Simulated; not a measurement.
# CdS: the cost of one run

Program: an electronic-structure code. Level of theory: DFT PBEsol, scalar-relativistic, plane waves, PAW. These are calculated values, not measurements.

### Step 1. The starting structure

It takes space group F-43m (No. 216, cubic). The conventional cell has a = 5.633 Å, b = 5.633 Å, c = 5.633 Å, α = 90.00°, β = 90.00°, γ = 90.00°. Zn (site symmetry -43m) has 4 Se at 2.44 Å as nearest neighbours. Se (site symmetry -43m) is surrounded by 4 Zn at 2.44 Å.

Coordinates:

```cif
data_structure
_symmetry_space_group_name_H-M 'P 1'
_symmetry_Int_Tables_number 1
_cell_length_a 3.9833
_cell_length_b 3.9833
_cell_length_c 3.9833
_cell_angle_alpha 60.000
_cell_angle_beta 60.000
_cell_angle_gamma 60.000
_cell_volume 44.69
loop_
_atom_site_label
_atom_site_type_symbol
_atom_site_fract_x
_atom_site_fract_y
_atom_site_fract_z
_atom_site_occupancy
Zn1 Zn 0.00000 0.00000 0.00000 1
Se1 Se 0.75000 0.75000 0.75000 1
```

This cell was relaxed beforehand with the same method: volume 22.34 Å³/atom, gap on the mesh 1.24 eV.

### Step 2. The film's bulk: CdS

Relaxed beforehand at this level: -4535.1115 eV/atom, gap on the mesh 1.01 eV.

```
CELL_PARAMETERS angstrom
0.00000 -2.91210 -2.91210
2.91210 0.00000 -2.91210
2.91210 -2.91210 0.00000
ATOMIC_POSITIONS crystal
Cd 0.00000 0.00000 0.00000
S 0.75000 0.75000 0.75000
```


### Step 3. CdS strained to the base's plane

The (111) plane of CdS is fitted to the (111) plane of ZnSe, a strain of -3.3 % along x and -3.3 % along y; the third vector and the atoms relax.

Contents of input.yaml:

```yaml
crystal:
  lattice:
    - [3.9832742419, 0.0, 0.0]
    - [-1.991637121, 3.4496166838, 0.0]
    - [1.991637121, -1.1498722279, 3.4998730803]
  atoms:
    - { symbol: Cd, position: [0.0, 0.0, 0.0] }
    - { symbol: S, position: [0.75, 0.25, 0.75] }
basis:
  ecutwfc: 420
kpoints:
  mp_grid: { grid: [9, 9, 8] }
hamiltonian:
  xc: pbesol
scf:
  occupations: { method: gaussian, width: 0.02 }
output:
  forces: true
  stress: true
  eigenvalues: true
relax:
  adjacent_minimum: "off"
  f_tol: 0.01
  max_steps: 50
  cell: { fix: [a, b, gamma], stress_tol: 0.1 }
```

Run with:

```sh
$ dft run input.yaml --threads 2 --pin off --max-ram 5120MiB --backend cpu --events-out ev --progress --plain --runs-dir out
```

Q: Estimate wall time and peak memory on 2 threads of Intel Xeon 6975P-C (Granite Rapids), shared host.

About 16 s, with a peak of 0.54 GiB.
